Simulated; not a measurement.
# NaAl3O: what a guessed cell relaxes into

The task: take a trial cell of NaAl3O to zero force and stress.

Method: DFT PBE, scalar-relativistic, plane waves, PAW.

## Step 1: The structure to begin with

The structure is cubic, space group Pm-3m (No. 221). Conventional cell: a = 4.007 Å, b = 4.007 Å, c = 4.007 Å, α = 90.00°, β = 90.00°, γ = 90.00°. Na (site symmetry m-3m) has 12 Al at 2.83 Å in its first shell of neighbours. Around Al (site symmetry 4/mmm) lie 2 O at 2.00 Å. O (site symmetry m-3m) is surrounded by 6 Al at 2.00 Å.

As a file:

```xyz
5
Lattice="4.0072 0.0000 0.0000 0.0000 4.0072 0.0000 0.0000 0.0000 4.0072" Properties=species:S:1:pos:R:3 pbc="T T T"
Na    0.0000    0.0000    0.0000
Al    0.0000    2.0036    2.0036
Al    2.0036    0.0000    2.0036
Al    2.0036    2.0036    0.0000
O     2.0036    2.0036    2.0036
```

Recipe of the guess: species swapped into a database cell of RbPdCl3 (Pm-3m, No. 221), with Na on the Rb sites, O on the Pd sites and Al on the Cl sites. Its size is a rough estimate.

## Step 2: The guess as it stands, on a coarse mesh

Contents of input.yaml:

```yaml
crystal:
  lattice:
    - [4.00721074, 0.0, 0.0]
    - [0.0, 4.00721074, 0.0]
    - [0.0, 0.0, 4.00721074]
  atoms:
    - { symbol: Na, position: [0.0, 0.0, 0.0] }
    - { symbol: Al, position: [0.0, 0.5, 0.5] }
    - { symbol: Al, position: [0.5, 0.0, 0.5] }
    - { symbol: Al, position: [0.5, 0.5, 0.0] }
    - { symbol: O, position: [0.5, 0.5, 0.5] }
basis:
  ecutwfc: 420
kpoints:
  mp_grid: { grid: [4, 4, 4] }
hamiltonian:
  xc: pbe
scf:
  occupations: { method: gaussian, width: 0.1 }
  lower_state_search: "off"
output:
  forces: true
  stress: true
  eigenvalues: true
```

On the command line:

```console
> dft run input.yaml --threads 1 --pin off --max-ram 2560MiB --backend cpu --events-out ev --progress --plain --runs-dir out
```

Standard output, cut to the lines that bear on the results:

```text
Warning: RAYON_NUM_THREADS=1 ignored (pool sized by the plan → 1); use --threads N
[...]
Pseudopotentials: kind: paw
Pseudopotential: Na, paw, valence charge 9, recommended cutoff 420 eV (normal), Na.paw
Pseudopotential: Al, paw, valence charge 3, recommended cutoff 420 eV (normal), Al.paw
Pseudopotential: O, paw, valence charge 6, recommended cutoff 420 eV (normal), O.paw
Functional definition: PBE
[...]
Crystal: 5 atoms, lattice volume = 64.347 Å³
Basis set: ecut = 420 eV, 1237 PW (Γ), exchange–correlation on 54×54×54 points (8 copies of the dense FFT grid, shifted against one another)
Bands: 17, of which v1, the nominal top of the filled ones, is band 12 counted from 1 (11 counted from 0)
Symmetry: 48 space group operations
[...]
Fermi energy:    9.677343 eV
[...]
--- Forces (eV/Å), atoms counted from 1 ---
  atom   1  Na    -0.00000000     0.00000000    -0.00000000
  atom   2  Al     0.00000000    -0.00000000    -0.00000000
  atom   3  Al     0.00000000    -0.00000000     0.00000000
  atom   4  Al     0.00000000    -0.00000000     0.00000000
  atom   5  O      0.00000000    -0.00000000     0.00000000
[...]
--- Stress (GPa, compression-positive) ---
       29.864527       0.000000       0.000000
        0.000000      29.864527       0.000000
        0.000000       0.000000      29.864527
  P = ⅓ Tr σ = 29.8645 GPa (298.645 kbar)
--- Band table (eV; the first three rows and the last of 10) ---
  k-point 0: bands = ["-42.3476", "-14.3159", "-14.3159", "-14.3159", "-12.9359", "0.8078", "0.8078", "0.8078", "1.2955", "7.7164", "7.7164", "10.5828", "10.5828", "10.5828", "14.4505", "14.4505", "14.4505"]
[...]
```

It took 1.1 s on 1 thread of Arm Neoverse V2, shared host; peak memory 0.27 GiB.

The probe gives pressure 29.9 GPa, largest force 0.00 eV/Å, gap on this mesh none (metal). A guess like this is first relaxed loosely on the coarse mesh.

## Step 3: Spin check on a coarse mesh

Changes to input.yaml since step 2:

```diff
@@ -10,3 +10,3 @@
     - { symbol: Al, position: [0.5, 0.5, 0.0] }
-    - { symbol: O, position: [0.5, 0.5, 0.5] }
+    - { symbol: O, position: [0.5, 0.5, 0.5], spin: 1.0 }
 basis:
@@ -24 +24,4 @@
   eigenvalues: true
+  populations: true
+magnetization:
+  spin_polarized: true
```

On the command line:

```console
> dft run input.yaml --threads 1 --pin off --max-ram 2560MiB --backend cpu --events-out ev --progress --plain --runs-dir out
```

Standard output, cut to the lines that bear on the results:

```text
[...]
SCF converged after 16 iterations
Magnetization: -0.0000 μB (12.0000 up, 12.0000 down)
Absolute magnetization: 0.0000 μB (∫|ρ↑−ρ↓|, with the PAW one-centre terms)
Spin contamination: 0.0000 ħ² per cell (⟨S²⟩ above its minimum at these occupations)
[...]
  k-point 0 ↑: bands = ["-42.3471", "-14.3155", "-14.3155", "-14.3155", "-12.9358", "0.8078", "0.8078", "0.8078", "1.2956", "7.7164", "7.7164", "10.5828", "10.5828", "10.5828", "14.4505", "14.4505", "14.4505", "14.8818"]
[...]
--- Löwdin populations: 5 sites ---
  site symbol       q [e]    m [muB]
     0     Na      8.2844    -0.0000
     1     Al      2.8830    -0.0000
     2     Al      2.8830    -0.0000
     3     Al      2.8830    -0.0000
     4      O      6.8394    -0.0000
  spilling = 0.009464 (of n_electrons = 24.000000)
```

It took 3.6 s on 1 thread of Arm Neoverse V2, shared host; peak memory 0.28 GiB.

Per atom:

| atom | Löwdin electrons |
| --- | --- |
| Na1 | 8.28 |
| Al2 | 2.88 |
| Al3 | 2.88 |
| Al4 | 2.88 |
| O5 | 6.84 |

The Löwdin counts miss 0.23 of the 24 electrons, which the atomic orbitals do not span, so they are no charges.

The same cell is solved with trial moments on O. The largest site moment that stays is 0.00 μB and the cell's total 0.00 μB. The workflow keeps spin only above 0.25 μB on a site, so the next run goes without spin.

(Continued in part 2 of 3.)
